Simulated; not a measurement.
# Si3Rh5: one candidate structure, part 3 of 3

Aim: relax Si3Rh5 from this start, structure listed in a database for this formula (Pbam, No. 55), and see where it ends.

DFT PBE, scalar-relativistic, plane waves, PAW.

## Step 4: Relaxing cell and atoms

The input, input.yaml:

```yaml
crystal:
  lattice:
    - [5.3956608199, 0.0, 0.0]
    - [0.0, 10.3065115268, 0.0]
    - [0.0, 0.0, 3.8883760321]
  atoms:
    - { symbol: Si, position: [0.0937764099, 0.655871069, 0.5] }
    - { symbol: Si, position: [0.9062235901, 0.344128931, 0.5] }
    - { symbol: Si, position: [0.5937764099, 0.844128931, 0.5] }
    - { symbol: Si, position: [0.4062235901, 0.155871069, 0.5] }
    - { symbol: Si, position: [0.5, 0.5, 0.0] }
    - { symbol: Si, position: [0.0, 0.0, 0.0] }
    - { symbol: Rh, position: [0.3325891125, 0.3927544016, 0.5] }
    - { symbol: Rh, position: [0.6674108875, 0.6072455984, 0.5] }
    - { symbol: Rh, position: [0.8325891125, 0.1072455984, 0.5] }
    - { symbol: Rh, position: [0.1674108875, 0.8927544016, 0.5] }
    - { symbol: Rh, position: [0.3395811208, 0.7122220394, 0.0] }
    - { symbol: Rh, position: [0.6604188792, 0.2877779606, 0.0] }
    - { symbol: Rh, position: [0.8395811208, 0.7877779606, 0.0] }
    - { symbol: Rh, position: [0.1604188792, 0.2122220394, 0.0] }
    - { symbol: Rh, position: [0.5, 0.0, 0.0] }
    - { symbol: Rh, position: [0.0, 0.5, 0.0] }
basis:
  ecutwfc: 420
kpoints:
  mp_grid: { grid: [8, 4, 10] }
hamiltonian:
  xc: pbe
scf:
  occupations: { method: gaussian, width: 0.1 }
output:
  forces: true
  stress: true
  eigenvalues: true
relax:
  adjacent_minimum: "off"
  f_tol: 0.01
  max_steps: 80
  cell: { stress_tol: 0.05 }
```

The run is started by

```
$ dft run input.yaml --threads 4 --pin off --max-ram 10240MiB --backend cpu --events-out ev --progress --plain --runs-dir out
```

The log of the run:

```text
Warning: RAYON_NUM_THREADS=4 ignored (pool sized by the plan → 4); use --threads N
Engine: dft, x86_64-unknown-linux-gnu
Pseudopotentials: kind: paw
Pseudopotential: Si, paw, valence charge 4, recommended cutoff 420 eV (normal), Si.paw
Pseudopotential: Rh, paw, valence charge 17, recommended cutoff 420 eV (normal), Rh.paw
Functional definition: PBE
  parameter kappa = 0.804
  parameter beta = 0.06672455060314922
  exchange = pbe_x(kappa = kappa, mu = beta*pi^2/3)
  correlation = pbe_c(beta = beta)
Crystal: 16 atoms, lattice volume = 216.234 Å³
Basis set: ecut = 420 eV, 4237 PW (Γ), exchange–correlation on 80×144×54 points (8 copies of the dense FFT grid, shifted against one another)
Bands: 117, of which v1, the nominal top of the filled ones, is band 97 counted from 1 (96 counted from 0)
Symmetry: 8 space group operations
Space group: Pbam (ITA 55), of the structure as read, at distance tolerance 6.0e-5 Å
k-points: 90 of 320
Non-local potential: Si, projectors of the file, l = 0: 2, l = 1: 2, l = 2: 2
Non-local potential: Rh, projectors of the file, l = 0: 3, l = 1: 2, l = 2: 2, l = 3: 1
PAW form: soft (Blöchl's): semilocal exchange-correlation on the pseudo side does not see the compensation charge
PAW one-centre angular grid: Si, 110 points (default); XC on 64 Gauss nodes
PAW one-centre angular grid: Rh, 590 points (default); XC on 64 Gauss nodes
Initial density: superposition of atomic densities (neutral atoms: chi_scale 0, normalization atom), corrected by the library's trained network
Initial wavefunctions: pseudopotential atomic-orbital guess
Functional: x = pbe(κ = 0.804, μ = 0.2195149727645171), c = pbe(β = 0.06672455060314922)
SCF iter   1: F=—  HF=-67855.765610 eV  |F-HF|=—  |Δ(HF+E_count)|=         —  Δρ=8.45e-3  dr2=8.80e-2  ethr=1.77e-3  ⟨swp⟩=5.1  Hψ=37192  notcnv=0  defer=165
preconditioner: auto → Kerker (q_TF=auto, 2.679 Å⁻¹)  [metal: Δε(μ)=0.003 eV  Ē_g=6.964 eV  σ=0.100 eV  W_gap=0.02  n_scr=66 (ndim 8)  ℏωp=27.0 eV  f_vac=0.000  D(μ)=8.62/eV (n_scr^D=66)]
SCF iter   2: F=—  HF=-67855.765188 eV  |F-HF|=—  |Δ(HF+E_count)|=   4.22e-4  Δρ=4.17e-3  dr2=2.48e-2  ethr=4.53e-5  ⟨swp⟩=1.6  Hψ=12269  notcnv=0  defer=244
SCF iter   3: F=—  HF=-67855.764529 eV  |F-HF|=—  |Δ(HF+E_count)|=   6.59e-4  Δρ=6.91e-4  dr2=1.42e-3  ethr=1.28e-5  ⟨swp⟩=2.5  Hψ=13793  notcnv=0  defer=244
SCF iter   4: F=—  HF=-67855.764354 eV  |F-HF|=—  |Δ(HF+E_count)|=   1.76e-4  Δρ=1.67e-4  dr2=1.39e-4  ethr=7.30e-7  ⟨swp⟩=2.4  Hψ=14226  notcnv=0  defer=244
SCF iter   5: F=—  HF=-67855.764329 eV  |F-HF|=—  |Δ(HF+E_count)|=   2.44e-5  Δρ=6.90e-5  dr2=1.02e-5  ethr=7.17e-8  ⟨swp⟩=2.2  Hψ=14290  notcnv=0  defer=244
SCF iter   6: F=—  HF=-67855.763984 eV  |F-HF|=—  |Δ(HF+E_count)|=   3.45e-4  Δρ=1.57e-5  dr2=6.01e-7  ethr=5.27e-9  ⟨swp⟩=2.0  Hψ=14437  notcnv=0  defer=244
SCF iter   7: F=-67855.763984 eV  HF=-67855.763984 eV  |F-HF|=1.72e-8  |Δ(HF+E_count)|=   3.20e-8  Δρ=5.91e-6  dr2=4.26e-8  ethr=5.15e-11  ⟨swp⟩=9.7  Hψ=45560  notcnv=0
SCF 1 converged in 7 iterations: F = -67855.763984 eV  dr2 = 4.26e-8
relax step   1: F+E_penalty+E_count = -67855.76398417 eV  Δ(F+E_penalty+E_count) = +0.000e0 eV  max|allowed force component| = 6.775e-2 eV/Å  Δτ_max = 0.0000 Å  P = -0.058 GPa  Ω = 216.234 Å³  (7 SCF iters, dr2 threshold 1.00e-7 eV, accepted)
[... 14 lines left out ...]
relax step   2: F+E_penalty+E_count = -67855.76791584 eV  Δ(F+E_penalty+E_count) = -3.932e-3 eV  max|allowed force component| = 2.783e-2 eV/Å  Δτ_max = 0.0084 Å  P = +0.232 GPa  Ω = 215.752 Å³  energy of the carried Pulay correction = +2.684e-4 eV  (6 SCF iters, dr2 threshold 2.87e-7 eV, accepted)
[... 12 lines left out ...]
relax step   3: F+E_penalty+E_count = -67855.76852792 eV  Δ(F+E_penalty+E_count) = -6.121e-4 eV  max|allowed force component| = 1.664e-2 eV/Å  Δτ_max = 0.0053 Å  P = +0.026 GPa  Ω = 215.862 Å³  energy of the carried Pulay correction = +2.072e-4 eV  (6 SCF iters, dr2 threshold 1.44e-7 eV, accepted)
[... 10 lines left out ...]
relax step   4: F+E_penalty+E_count = -67855.76893459 eV  Δ(F+E_penalty+E_count) = -4.067e-4 eV  max|allowed force component| = 1.224e-2 eV/Å  Δτ_max = 0.0066 Å  P = -0.047 GPa  Ω = 215.841 Å³  energy of the carried Pulay correction = +2.188e-4 eV  (6 SCF iters, dr2 threshold 1.73e-8 eV, accepted)
[... 10 lines left out ...]
relax step   5: F+E_penalty+E_count = -67855.76910753 eV  Δ(F+E_penalty+E_count) = -1.729e-4 eV  max|allowed force component| = 3.847e-3 eV/Å  Δτ_max = 0.0045 Å  P = +0.004 GPa  Ω = 215.759 Å³  energy of the carried Pulay correction = +2.646e-4 eV  (6 SCF iters, dr2 threshold 9.37e-9 eV, accepted)
[... 19 lines left out ...]
relax step   6: F+E_penalty+E_count = -67855.76886662 eV  Δ(F+E_penalty+E_count) = +2.409e-4 eV  max|allowed force component| = 3.864e-3 eV/Å  Δτ_max = 0.0000 Å  P = +0.004 GPa  Ω = 215.759 Å³  stress off target by 5.31e-3 GPa  SCF on the basis re-selected at this cell (its energy is not comparable with the rows above)  (9 SCF iters)
basis re-selected at this cell: Δ(F+E_penalty+E_count) = +2.409e-4 eV, ΔP = -0.000 GPa vs the last step (what re-selecting the basis moved, of the pressure what is left beyond the Pulay correction that the steps carried, after the strain that the cell walked since its last selection, with what the two solves' SCF thresholds leave and, on support functions, any second-order correction that the steps lacked; it is no measure of the basis error at this ecutwfc). The dense FFT grid was sized anew with the basis: this SCF ran on 36×72×27 points, the steps before it on 40×72×27, so part of this shift can come from that change (see relax.cell in the input reference). This SCF's stress stands 5.31e-3 GPa from its target on what of the cell is left free (relax.cell.stress_tol is 5.00e-2 GPa) and its largest allowed force component is 3.86e-3 eV/Å (relax.f_tol is 1.00e-2 eV/Å): within both
SCF converged after 9 iterations
Free energy (F): -67855.768867 eV
Harris-Foulkes:  -67855.768867 eV  (|F-HF|=0.00e0)
Internal energy: -67855.724569 eV  (E = F + TS)
E sigma→0 (E₀):  -67855.746718 eV
Entropy (-TS):   -0.044298 eV (-2.769 meV/atom)
Fermi energy:    18.520926 eV
--- Per-component energies (eV) ---
  E_band       = -1196.078656
  E_kinetic    = 6023.170814
  E_local      = -19779.389153  (includes V_loc(G=0)·N_el)
  E_nonlocal   = 3698.899320
  E_hartree    = 7344.132625
  E_xc         = -2566.563440
  E_vxc        = -3088.652490  (∫ρ·V_xc dr)
  E_paw        = -38952.776051  (= ΣΔE_a)
  E_vpaw       = -2738.381457  (= ΣTr[D̂ρ^β])
  E_aug_tail   = 0.009060  (compensation charges beyond the density's cutoff)
  E_ewald      = -23623.207745
  E_smearing   = -0.044298  (= −TS)
  E_closure    = -0.000000  (closes the sum)
  Σ components = -67855.768867   (vs F -67855.768867, Δ=0.00e0)
--- Forces (eV/Å), atoms counted from 1 ---
  atom   1  Si     0.00017635     0.00017180    -0.00000000
  atom   2  Si    -0.00017635    -0.00017180     0.00000000
  atom   3  Si     0.00017635    -0.00017180    -0.00000000
  atom   4  Si    -0.00017635     0.00017180     0.00000000
  atom   5  Si     0.00000000    -0.00000000     0.00000000
  atom   6  Si     0.00000000     0.00000000     0.00000000
  atom   7  Rh    -0.00032432     0.00198225     0.00000000
  atom   8  Rh     0.00032432    -0.00198225    -0.00000000
  atom   9  Rh    -0.00032432    -0.00198225     0.00000000
  atom  10  Rh     0.00032432     0.00198225    -0.00000000
  atom  11  Rh     0.00121125     0.00386365    -0.00000000
  atom  12  Rh    -0.00121125    -0.00386365     0.00000000
  atom  13  Rh     0.00121125    -0.00386365    -0.00000000
  atom  14  Rh    -0.00121125     0.00386365     0.00000000
  atom  15  Rh    -0.00000000    -0.00000000     0.00000000
  atom  16  Rh     0.00000000     0.00000000     0.00000000
  max |Σ_I F_I| component: 1.08e-18 eV/Å
--- Stress (GPa, compression-positive) ---
        0.005310      -0.000000       0.000000
       -0.000000       0.005149      -0.000000
        0.000000      -0.000000       0.000497
  P = ⅓ Tr σ = 0.0037 GPa (0.037 kbar)
--- Band table (eV; the first three rows and the last of 90) ---
  k-point 0: bands = ["-60.0451", "-60.0435", "-60.0176", "-60.0172", "-59.9578", "-59.9554", "-59.9260", "-59.9243", "-59.9214", "-59.9186", "-28.1314", "-28.1043", "-28.0548", "-28.0416", "-28.0358", "-28.0201", "-28.0134", "-27.9967", "-27.9730", "-27.9717", "-27.9641", "-27.9529", "-27.9495", "-27.9265", "-27.9155", "-27.9137", "-27.8837", "-27.8668", "-27.8613", "-27.8360", "-27.8271", "-27.8223", "-27.8188", "-27.8082", "-27.8076", "-27.8000", "-27.7848", "-27.7764", "-27.7284", "-27.7278", "6.9999", "8.2842", "8.3778", "9.6550", "10.1524", "10.2767", "12.4759", "12.4911", "12.5444", "12.5451", "12.9146", "13.0668", "13.2108", "13.3260", "13.4612", "13.4896", "13.5933", "13.9493", "13.9786", "14.0111", "14.0270", "14.0933", "14.2611", "14.3509", "14.5034", "14.9252", "15.0361", "15.1205", "15.1661", "15.4652", "15.6068", "15.6628", "15.6657", "15.8091", "15.9811", "16.1677", "16.2240", "16.2523", "16.5807", "16.6102", "16.6708", "16.7602", "16.7606", "16.7622", "16.9826", "17.0166", "17.0240", "17.0331", "17.1699", "17.4122", "17.4866", "17.4919", "17.5179", "17.9286", "18.0795", "18.2069", "18.2075", "18.2481", "18.6590", "18.7088", "19.7258", "19.9514", "20.2038", "20.9873", "21.0056", "21.4465", "21.7896", "22.2069", "22.2464", "22.4104", "23.0748", "23.4759", "23.7432", "23.9527", "24.3520", "24.5612", "24.8715"]
[... 3 lines left out ...]
--- Relaxed structure (5 steps of the walk, 5 accepted, 1 SCFs on fresh bases) ---
  F+E_penalty+E_count = -67855.76886662 eV   max|allowed force component| = 3.864e-3 eV/Å   (the final SCF, on the basis selected at the relaxed cell)
  cell:  # Å, volume = 215.7588 Å³
    - [5.37587725741467, 5.8432225187626145e-34, -2.817720592949645e-20]
    - [-4.1331494554527775e-35, 10.283022669591169, -4.9606117839633005e-34]
    - [-2.0305867222734344e-20, -1.871508503644448e-34, 3.902998828951506]
  atoms:
    - { symbol: Si, position: [0.09633613434162634, 0.6543274415183905, 0.5] }
    - { symbol: Si, position: [0.9036638656583734, 0.34567255848160955, 0.5] }
    - { symbol: Si, position: [0.5963361343416264, 0.8456725584816097, 0.5] }
    - { symbol: Si, position: [0.4036638656583735, 0.15432744151839048, 0.5] }
    - { symbol: Si, position: [0.49999999999999994, 0.49999999999999994, 7.52316384526264e-37] }
    - { symbol: Si, position: [-1.4277620544895035e-34, 3.2873701059830462e-21, 1.6929351251683456e-36] }
    - { symbol: Rh, position: [0.33341399046831854, 0.39257730878924774, 0.5] }
    - { symbol: Rh, position: [0.6665860095316812, 0.6074226912107523, 0.5] }
    - { symbol: Rh, position: [0.8334139904683187, 0.10742269121075236, 0.5] }
    - { symbol: Rh, position: [0.16658600953168132, 0.8925773087892477, 0.5] }
    - { symbol: Rh, position: [0.3398032709761778, 0.7129815321508239, -1.711209883946059e-20] }
    - { symbol: Rh, position: [0.6601967290238222, 0.28701846784917606, 1.7112098839460565e-20] }
    - { symbol: Rh, position: [0.8398032709761777, 0.787018467849176, -1.7112098839460716e-20] }
    - { symbol: Rh, position: [0.16019672902382223, 0.21298153215082388, 1.7112098839460713e-20] }
    - { symbol: Rh, position: [0.49999999999999994, 3.287370105983025e-21, -7.52316384526264e-37] }
    - { symbol: Rh, position: [1.6954674397062856e-34, 0.49999999999999994, 1.6929351251683436e-36] }
```

Run time: 4.2 min. Hardware: 4 threads of Intel Xeon Platinum 8488C (Sapphire Rapids), shared host; peak memory 2 GiB.

Relaxation path:

```csv
step,energy from step 1 (eV/cell),largest force component (eV/Å),pressure (GPa),volume (Å³)
1,0.0000,0.0678,-0.06,216.23
2,-0.0039,0.0278,0.23,215.75
3,-0.0045,0.0166,0.03,215.86
4,-0.0050,0.0122,-0.05,215.84
5,-0.0051,0.0038,0.00,215.76
6,-0.0049,0.0039,0.00,215.76
```

Step 1 is the start. Step 6 repeats the geometry before it on a plane-wave basis chosen anew for that cell, so its energy need not be comparable with the rows above.

|  | before | after | change |
| --- | --- | --- | --- |
| a (Å) | 5.396 | 5.376 | -0.4 % |
| b (Å) | 10.307 | 10.283 | -0.2 % |
| c (Å) | 3.888 | 3.903 | +0.4 % |
| volume (Å³/atom) | 13.51 | 13.48 | -0.2 % |
| shortest distance (Å) | 2.352 | 2.353 | 0.0 % |
| space group (0.01 Å) | Pbam | Pbam | same |

Forces and stress were held to the start's 8 operations: a distortion of lower symmetry was not tested.

## Step 5: Results

The summary covers parts 1 to 3. Changes of volume or cell count from the first structure of part 1.

Formation energies count from the elements, computed with the same settings in runs not shown here.

| quantity | value |
| --- | --- |
| cell | a = 5.376 Å, b = 10.283 Å, c = 3.903 Å, α = 90.00°, β = 90.00°, γ = 90.00° |
| space group | Pbam (No. 55) |
| volume | 13.48 Å³/atom |
| gap on the mesh | none (metal) |
| formation energy from the elements | -0.750 eV/atom |

What this shows: The space group stayed Pbam, and from the first guess the volume went from 13.24 to 13.48 Å³/atom. With -0.75 eV/atom it lies under the elements, which doesn't yet make it stable against other compounds of them.
